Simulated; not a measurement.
# Te: response to strain

Aim: deform Te (zz strain of -1 %) and compute stress, forces and field gradients with LAPW, PAW and all-electron datasets made for the crystal.

Program: an electronic-structure code. Level of theory: DFT LDA, scalar-relativistic. These are calculated values, not measurements.

## (1) The structure to begin with

Symmetry: P3_121, No. 152, trigonal system. The conventional cell has a = 4.458 Å, b = 4.458 Å, c = 5.925 Å, α = 90.00°, β = 90.00°, γ = 120.00°. Te (site symmetry 2) has 2 Te at 2.79 Å in its first shell of neighbours.

Coordinates:

```xyz
3
Lattice="4.4580 0.0000 0.0000 -2.2290 3.8607 0.0000 0.0000 0.0000 5.9250" Properties=species:S:1:pos:R:3 pbc="T T T"
Te    3.3212    0.0000    1.9750
Te   -1.6606    2.8763    3.9500
Te    0.5684    0.9845    0.0000
```

Atoms are numbered in the order of the input: Te1, Te2, Te3.

## (2) The deformed structure

Space group P3_121 before, P3_121 after.

## (3) LAPW, all electrons

Contents of input.yaml:

```yaml
crystal:
  lattice:
    - [4.4579994587, 0.0, 0.0]
    - [-2.2289997294, 3.8607407813, 0.0]
    - [0.0, 0.0, 5.86575]
  atoms:
    - { symbol: Te, position: [0.745, 0.0, 0.3333333333] }
    - { symbol: Te, position: [0.0, 0.745, 0.6666666667] }
    - { symbol: Te, position: [0.255, 0.255, 0.0] }
kpoints:
  mp_grid: { grid: [9, 9, 6] }
  band_path:
    path:
      - [0.0, 0.0, 0.0]
      - [0.5, 0.0, 0.0]
      - [0.3333333333, 0.3333333333, 0.0]
      - [0.0, 0.0, 0.0]
      - [0.0, 0.0, 0.5]
      - [0.5, 0.0, 0.5]
      - [0.3333333333, 0.3333333333, 0.5]
      - [0.0, 0.0, 0.5]
      - [0.5, 0.0, 0.5]
    npoints: 5
scf:
  occupations: { method: fermi_dirac, width: 0.08 }
hamiltonian:
  xc: lda
  pseudopotentials: { kind: all_electron, lapw: { basis_error: 0.0005 } }
output:
  forces: true
  stress: true
  eigenvalues: true
```

Command:

```bash
$ dft run input.yaml --threads 1 --pin off --max-ram 4096MiB --backend cpu --events-out ev --progress --plain --runs-dir out
```

Standard output, cut to the lines that bear on the results:

```text
LAPW: plane waves up to 8.513 Å⁻¹, error target 5.0e-4 eV per atom; small_component_spin mean_spin; Te in spheres of 1.387 Å, 24 of its electrons in bands, Dirac shells []
[...]
Pseudopotentials: kind: all_electron
Pseudopotential: Te, LAPW, valence charge 24, Koelling and Harmon's equation, gaussian nucleus
Functional definition: SPW92
[...]
Crystal: 3 atoms, lattice volume = 100.956 Å³
Basis set: ecut = 276.10954850239193 eV, 1011 PW (Γ), exchange–correlation at level 2
Bands: 44, of which v1, the nominal top of the filled ones, is band 36 counted from 1 (35 counted from 0)
Symmetry: 6 space group operations
Space group: P3121 (ITA 152), of the structure as read, at distance tolerance 4.7e-5 Å
k-points: 62 of 486 (time reversal used)
[...]
SCF iter   1: F=—  HF=-554195.271525 eV  |F-HF|=—  |Δ(HF+E_count)|=         —  Δρ=1.29e-2  dr2=1.26e-1  ethr=1.76e-4  ⟨swp⟩=3.0  Hψ=17969  notcnv=0
[...]
the basis was enlarged: its passes take 526.8 KiB over the memory plan, 1 of 1 planned eigensolver slots
[...]
SCF iter   9: F=-554195.220418 eV  HF=-554195.220418 eV  |F-HF|=1.86e-9  |Δ(HF+E_count)|=   2.33e-8  Δρ=3.82e-6  dr2=1.98e-8  ethr=4.72e-10  ⟨swp⟩=2.0  Hψ=7963  notcnv=0
[...]
NSCF: frozen V_eff on 41 k-points
SCF converged after 9 iterations
Free energy (F): -554195.220418 eV
[...]
E sigma→0 (E₀):  -554195.219407 eV
Entropy (-TS):   -0.002022 eV (-0.674 meV/atom)
Fermi energy:    10.741103 eV
[...]
--- Forces (eV/Å), atoms counted from 1 ---
  atom   1  Te    -0.56894564    -0.00000000     0.00000000
  atom   2  Te     0.28447282    -0.49272138     0.00000000
  atom   3  Te     0.28447282     0.49272138    -0.00000000
[...]
--- Stress (GPa, compression-positive) ---
        0.012710      -0.000000      -0.000000
       -0.000000       0.012710      -0.000000
       -0.000000      -0.000000       1.170534
  P = ⅓ Tr σ = 0.3987 GPa (3.987 kbar)
--- Band table (eV; the first three rows and the last of 62) ---
[...]
```

Run time: 76 s. Hardware: 1 thread of Intel Xeon Platinum 8488C (Sapphire Rapids), shared host; peak memory 0.57 GiB.

Read from it: pressure 0.40 GPa; gap 0.15 eV, indirect from L–H to H; largest force 0.569 eV/Å.

## (4) PAW with frozen cores

Contents of input.yaml:

```yaml
crystal:
  lattice:
    - [4.4579994587, 0.0, 0.0]
    - [-2.2289997294, 3.8607407813, 0.0]
    - [0.0, 0.0, 5.86575]
  atoms:
    - { symbol: Te, position: [0.745, 0.0, 0.3333333333] }
    - { symbol: Te, position: [0.0, 0.745, 0.6666666667] }
    - { symbol: Te, position: [0.255, 0.255, 0.0] }
kpoints:
  mp_grid: { grid: [9, 9, 6] }
scf:
  occupations: { method: fermi_dirac, width: 0.08 }
hamiltonian:
  xc: lda
  pseudopotentials: { kind: paw }
output:
  forces: true
  stress: true
  eigenvalues: true
  efg: { contact_densities: true }
  write_density: true
  write_potential: true
  elf: true
  volumetric_format: npy
```

Command:

```bash
$ dft run input.yaml --threads 1 --pin off --max-ram 4096MiB --backend cpu --events-out ev --progress --plain --runs-dir out
```

Standard output, cut to the lines that bear on the results:

```text
Te: output.efg is read without spin–orbit coupling, which moves field gradients at and beside such atoms by some per cent and up to a factor of two; PAW files take it under magnetization.noncollinear and magnetization.spin_orbit
[...]
Pseudopotentials: kind: paw
Pseudopotential: Te, paw, valence charge 16, recommended cutoff 420 eV (normal)
[... 1 set-up line as earlier in the session ...]
[...]
Crystal: 3 atoms, lattice volume = 100.956 Å³
Basis set: ecut = 420 eV, 1969 PW (Γ)
Bands: 29, of which v1, the nominal top of the filled ones, is band 24 counted from 1 (23 counted from 0)
[... 2 set-up lines as earlier in the session ...]
k-points: 62 of 486 (time reversal used)
[...]
SCF iter   1: F=—  HF=-20481.484454 eV  |F-HF|=—  |Δ(HF+E_count)|=         —  Δρ=4.34e-3  dr2=6.86e-3  ethr=1.77e-3  ⟨swp⟩=7.1  Hψ=8343  notcnv=0
[...]
  atom   1  Te    -0.56961276    -0.00000000     0.00000000
  atom   2  Te     0.28480638    -0.49329912    -0.00000000
  atom   3  Te     0.28480638     0.49329912    -0.00000000
[...]
--- Stress (GPa, compression-positive) ---
       -0.007352      -0.000000      -0.000000
       -0.000000      -0.007352      -0.000000
       -0.000000      -0.000000       1.148678
  P = ⅓ Tr σ = 0.3780 GPa (3.780 kbar)
--- PAW observables at the nuclei: V_zz in 10²¹ V/m², potentials from the cell's mean, atoms counted from 1 ---
  atom   1  Te V_zz =   -58.069751   η = 0.3567   by run symmetry: allowed
            electrostatic potential = -8647.081746 V   contact ρ = 1463005.635416 e/Å³
  atom   2  Te V_zz =   -58.069751   η = 0.3567   by run symmetry: allowed
            electrostatic potential = -8647.081746 V   contact ρ = 1463005.635417 e/Å³
  atom   3  Te V_zz =   -58.069751   η = 0.3567   by run symmetry: allowed
            electrostatic potential = -8647.081746 V   contact ρ = 1463005.635417 e/Å³
--- Band table (eV; the first three rows and the last of 62) ---
[...]
```

It took 14 s on 1 thread of Intel Xeon Platinum 8488C (Sapphire Rapids), shared host; peak memory 0.49 GiB.

Read from it: pressure 0.38 GPa; largest force 0.570 eV/Å; Vzz Te1 -58.1 (η = 0.36) (10²¹ V/m²).

Density in a lattice plane of the grid's cell (edges 4.46 and 5.87 Å, at 0.000 of the third edge), which holds Te.

Ten even steps from ' ' (0.02 e/Å³) to '@' (15.20 e/Å³):
```
                                    
                                    
                                    
                                    
                                    
                                    
                                    
                                    
                                    
                                    
                        ......      
                      ..--++++--..  
                      ::**@@@@++::  
                      ::**@@@@++..  
                      ..::====::    
                                    
                                    
                                    
                                    
                                    
```
Columns run along the first of these edges and rows up along the second, over one cell in 18 and 20 even steps from the bottom left corner. Atoms in the plane (fractional): Te at (0.74, 0.33).

ELF in the same plane.

Values, 12 rows by 10 columns:
```
0.50 0.50 0.53 0.55 0.38 0.12 0.02 0.04 0.18 0.40
0.57 0.63 0.59 0.44 0.23 0.07 0.02 0.03 0.16 0.38
0.50 0.50 0.53 0.55 0.38 0.12 0.02 0.04 0.18 0.40
0.42 0.44 0.52 0.66 0.56 0.16 0.06 0.10 0.22 0.41
0.50 0.49 0.59 0.70 0.43 0.16 0.26 0.38 0.42 0.49
0.57 0.54 0.58 0.46 0.20 0.38 0.54 0.49 0.48 0.55
0.50 0.35 0.21 0.12 0.26 0.58 0.48 0.17 0.18 0.41
0.42 0.27 0.08 0.06 0.37 0.59 0.32 0.01 0.01 0.30
0.50 0.35 0.21 0.12 0.26 0.58 0.48 0.17 0.18 0.41
0.57 0.54 0.58 0.46 0.20 0.38 0.54 0.49 0.48 0.55
0.50 0.49 0.59 0.70 0.43 0.16 0.26 0.38 0.42 0.49
0.42 0.44 0.52 0.66 0.56 0.16 0.06 0.10 0.22 0.41
```
Columns run along the first of these edges and rows up along the second, over one cell in 10 and 12 even steps from the bottom left corner. Atoms in the plane (fractional): Te at (0.74, 0.33).

Both are smooth fields of the valence electrons: close to the nuclei they are not physical.

Outside the cores ELF peaks at 0.76 beside Te, off the lines to its neighbours, 1.3 Å from Te; 0.63 on the Te–Te line, 1.4 Å from Te.

## (5) All-electron PAW on datasets made for the crystal

Edit input.yaml of step 4 so:

```diff
@@ -15,3 +15,3 @@
   xc: lda
-  pseudopotentials: { kind: paw }
+  pseudopotentials: { kind: all_electron, datasets: crystal }
 output:
@@ -21,5 +21 @@
   efg: { contact_densities: true }
-  write_density: true
-  write_potential: true
-  elf: true
-  volumetric_format: npy
```

Command:

```bash
$ dft run input.yaml --threads 1 --pin off --max-ram 4096MiB --backend cpu --events-out ev --progress --plain --runs-dir out
```

Standard output:

```text
hamiltonian.pseudopotentials.datasets: crystal makes datasets for this crystal and solves the spheres of its atoms anew in each pass: cutoff 140.0 eV, the density's 700.0 eV; for an error of 0.50 meV an atom under PBE, 1.5 meV for the cell; an energy difference from a run of another recipe may be off by several times the error for the cell, under r2SCAN by more, where some 0.1 meV an atom stays at smaller errors; Te in spheres of 1.376 Å, 6 of its electrons in bands, 10 on its site; only band paths and densities of states list, in semicore columns, the levels of the semicore shells that are solved separately: 4d of Te
Te: output.efg is read without spin–orbit coupling, which moves field gradients at and beside such atoms by some per cent and up to a factor of two; PAW files take it under magnetization.noncollinear and magnetization.spin_orbit
Engine: dft
[... 1 set-up line as earlier in the session ...]
Pseudopotential: Te, paw, valence charge 16, recommended cutoff 140 eV (normal), Koelling and Harmon's equation, gaussian nucleus
[... 1 set-up line as earlier in the session ...]
  exchange = slater_x
  correlation = pw_c
Crystal: 3 atoms, lattice volume = 100.956 Å³
Basis set: ecut = 140 eV, 389 PW (Γ)
Bands: 13, of which v1, the nominal top of the filled ones, is band 9 counted from 1 (8 counted from 0)
[... 2 set-up lines as earlier in the session ...]
k-points: 62 of 486 (time reversal used)
Non-local potential: Te, projectors of the file, l = 0: 1, l = 1: 1
PAW form: soft (Blöchl's): semilocal exchange-correlation on the pseudo side does not see the compensation charge
PAW one-centre angular grid: Te, 110 points (default); XC on its mesh's 1857 points in the sphere
Initial density: superposition of atomic densities (neutral atoms: chi_scale 0, normalization atom)
Initial wavefunctions: pseudopotential atomic-orbital guess
Functional: x = slater, c = lda
iter 1 solved again at ethr=1.08e-3 eV; its pass at ethr=1.00e-1 eV (dr2=1.94e-1 eV) is discarded
SCF iter   1: F=—  HF=-554195.299780 eV  |F-HF|=—  |Δ(HF+E_count)|=         —  Δρ=1.59e-2  dr2=1.90e-1  ethr=1.08e-3  ⟨swp⟩=5.3  Hψ=5706  notcnv=0
preconditioner: auto → Resta (q_TF=auto, 2.047 Å⁻¹)  ε∞=4.7  [insulator: Δε(μ)=0.249 eV  Ē_g=8.201 eV  σ=0.080 eV  W_gap=0.59  n_scr=20 (ndim 8)  ℏωp=15.7 eV  f_vac=0.000  D(μ)=0.06/eV (n_scr^D=0)  ε∞_Penn≈4.7]
SCF iter   2: F=—  HF=-554195.239354 eV  |F-HF|=—  |Δ(HF+E_count)|=   6.04e-2  Δρ=8.30e-3  dr2=5.23e-2  ethr=1.06e-3  ⟨swp⟩=2.0  Hψ=1464  notcnv=0
preconditioner: auto → Kerker (q_TF=auto, 2.047 Å⁻¹)  [metal: Δε(μ)=0.195 eV  Ē_g=8.189 eV  σ=0.080 eV  W_gap=0.48  n_scr=20 (ndim 8)  ℏωp=15.7 eV  f_vac=0.000  D(μ)=0.07/eV (n_scr^D=0)]
iter 3 solved again at ethr=4.54e-6 eV; its pass at ethr=2.91e-4 eV (dr2=8.17e-4 eV) is discarded
SCF iter   3: F=—  HF=-554195.220907 eV  |F-HF|=—  |Δ(HF+E_count)|=   1.84e-2  Δρ=1.04e-3  dr2=8.37e-4  ethr=4.54e-6  ⟨swp⟩=3.0  Hψ=3922  notcnv=0  defer=1
SCF iter   4: F=—  HF=-554195.220841 eV  |F-HF|=—  |Δ(HF+E_count)|=   6.59e-5  Δρ=4.30e-4  dr2=1.78e-4  ethr=4.54e-6  ⟨swp⟩=2.0  Hψ=1399  notcnv=0
SCF iter   5: F=—  HF=-554195.220868 eV  |F-HF|=—  |Δ(HF+E_count)|=   2.71e-5  Δρ=1.36e-4  dr2=2.07e-5  ethr=9.89e-7  ⟨swp⟩=2.0  Hψ=1389  notcnv=0
SCF iter   6: F=—  HF=-554195.220861 eV  |F-HF|=—  |Δ(HF+E_count)|=   6.80e-6  Δρ=3.64e-5  dr2=2.28e-6  ethr=1.15e-7  ⟨swp⟩=2.0  Hψ=1390  notcnv=0
SCF iter   7: F=—  HF=-554195.220862 eV  |F-HF|=—  |Δ(HF+E_count)|=   5.39e-7  Δρ=9.69e-6  dr2=1.61e-7  ethr=1.27e-8  ⟨swp⟩=2.1  Hψ=1395  notcnv=0
SCF iter   8: F=-554195.220862 eV  HF=-554195.220862 eV  |F-HF|=1.28e-9  |Δ(HF+E_count)|=   3.76e-8  Δρ=1.68e-6  dr2=2.36e-9  ethr=8.96e-10  ⟨swp⟩=3.0  Hψ=1771  notcnv=0
SCF 1 converged in 8 iterations: F = -554195.220854 eV  dr2 = 2.36e-9
  Residual-converged pass: ⟨swp⟩=3.1  Hψ=1763  notcnv=0  max |occ|·‖R‖ = 6.2e-6 eV (tolerance 6.5e-6 eV)  dr2=2.46e-9  dr2_onsite=4.07e-9  max |Δocc| = 2.6e-8
SCF converged after 8 iterations
Free energy (F): -554195.220854 eV
Harris-Foulkes:  -554195.220854 eV  (|F-HF|=1.28e-9)
Internal energy: -554195.218832 eV  (E = F + TS)
E sigma→0 (E₀):  -554195.219843 eV
Entropy (-TS):   -0.002022 eV (-0.674 meV/atom)
Past the cutoff: the bands carry plane waves up to 1.75 times it, of which those up to 1.5 times it add -0.000712 eV an atom, each by itself; the spheres take 0.000134 eV an atom off the energy for waves past 1.75 times it
By the cutoff:   a pressure is off by up to 0.005 GPa (1.2 times the spheres' own share and the shells' term, over an atom's volume, and 0.004 GPa: a bound that held against runs at twice the plane waves)
Past the cutoffs: a stress includes 0.0010 GPa for waves and charges beyond them, in addition to the slope of what the spheres take
In the spheres:  the bands' charges fall short by 6.2e-7 e at most (sound up to 1e-3), those of shells solved beside the bands by 2.7e-7 e (sound up to 5e-4)
Fermi energy:    10.741168 eV
--- Per-component energies (eV) ---
  The terms above E_closure are by the made datasets' own strengths, without shells solved beside the bands.
--- Forces (eV/Å), atoms counted from 1 ---
  atom   1  Te    -0.56939942    -0.00000000     0.00000000
  atom   2  Te     0.28469971    -0.49311436    -0.00000000
  atom   3  Te     0.28469971     0.49311436    -0.00000000
  max |Σ_I F_I| component: 1.67e-16 eV/Å
--- Stress (GPa, compression-positive) ---
        0.011531      -0.000000      -0.000000
       -0.000000       0.011531      -0.000000
       -0.000000      -0.000000       1.170151
  P = ⅓ Tr σ = 0.3977 GPa (3.977 kbar)
  It holds what live shells' own plane waves past their cutoff add
--- PAW observables at the nuclei: V_zz in 10²¹ V/m², potentials from the cell's mean, atoms counted from 1 ---
  atom   1  Te V_zz =   -58.204482   η = 0.3554   by run symmetry: allowed
            electrostatic potential = -8642.890921 V   contact ρ = 1462810.635213 e/Å³
  atom   2  Te V_zz =   -58.204482   η = 0.3554   by run symmetry: allowed
            electrostatic potential = -8642.890922 V   contact ρ = 1462810.635257 e/Å³
  atom   3  Te V_zz =   -58.204482   η = 0.3554   by run symmetry: allowed
            electrostatic potential = -8642.890922 V   contact ρ = 1462810.635257 e/Å³
--- Band table (eV; the first three rows and the last of 62) ---
  k-point 0: bands = ["-3.2958", "0.1575", "0.1575", "7.3906", "7.6641", "7.6641", "8.8960", "8.8960", "9.9477", "11.6813", "11.6813", "12.3049", "15.4849"]
  k-point 1: bands = ["-3.1911", "-0.8149", "1.1628", "7.1882", "7.4581", "7.9511", "8.9291", "8.9984", "9.8910", "11.5232", "11.5261", "12.0441", "15.2670"]
  k-point 2: bands = ["-2.8794", "-1.6715", "2.0280", "6.6525", "7.6380", "8.0012", "9.1362", "9.1434", "9.7166", "11.2815", "11.2909", "11.5739", "14.8411"]
  k-point 61: bands = ["-1.5363", "-1.5363", "0.6549", "5.2619", "5.5639", "5.5639", "9.4430", "10.5856", "10.5856", "10.7520", "12.2343", "12.2343", "16.3354"]
  guard bands above this table: 0 of the run's 13 bands, where the rule asks 2: the bands that hold charge and the lowest empty level above them stay in the table. A level can be missing at the table's top as with no guard band: raise scf.n_extra_bands
```

Run time: 10 s. Hardware: 1 thread of Intel Xeon Platinum 8488C (Sapphire Rapids), shared host; peak memory 0.58 GiB.

Result: pressure 0.40 GPa; largest force 0.569 eV/Å; Vzz Te1 -58.2 (η = 0.36) (10²¹ V/m²).

## (6) Stress and forces compared

Stress (GPa, compression positive):

```csv
method,xx,yy,zz,yz,xz,xy
LAPW,0.01,0.01,1.17,0.00,0.00,0.00
PAW,-0.01,-0.01,1.15,0.00,0.00,0.00
crystal datasets,0.01,0.01,1.17,0.00,0.00,0.00
```

Forces (eV/Å):

```csv
atom,LAPW x,LAPW y,LAPW z,PAW x,PAW y,PAW z,crystal datasets x,crystal datasets y,crystal datasets z
Te1,-0.569,0.000,0.000,-0.570,0.000,0.000,-0.569,0.000,0.000
Te2,0.284,-0.493,0.000,0.285,-0.493,0.000,0.285,-0.493,0.000
Te3,0.284,0.493,0.000,0.285,0.493,0.000,0.285,0.493,0.000
```

| method | pressure (GPa) | gap on the k mesh (eV) | largest force (eV/Å) | Vzz Te1 (10²¹ V/m²) | SCF cycles, by the record's count |
| --- | --- | --- | --- | --- | --- |
| LAPW | 0.40 | 0.17 | 0.569 | – | 9 |
| PAW | 0.38 | – | 0.570 | -58.07 | 7 |
| crystal datasets | 0.40 | – | 0.569 | -58.20 | 8 |

## (7) Results

```
                                 quantity                                           value
                                 pressure  LAPW 0.40, PAW 0.38, crystal datasets 0.40 GPa
largest shear or deviatoric stress (LAPW)                                        0.77 GPa
```

What this shows: The largest part of the stress beyond the pressure is 0.77 GPa in size, in the zz component; the atoms are carried along and not relaxed. No run of the undeformed cell stands beside it, so pressure and stress hold what the given cell had before the change, as far as its symmetry allows. PAW: stress within 0.03 GPa of LAPW, forces within 1 meV/Å. Crystal datasets: stress within 0.01 GPa of LAPW, forces within 1 meV/Å. Spin-orbit coupling is left out, though the cell holds Te; in elements this heavy it can shift bands and gaps by tenths of an eV.
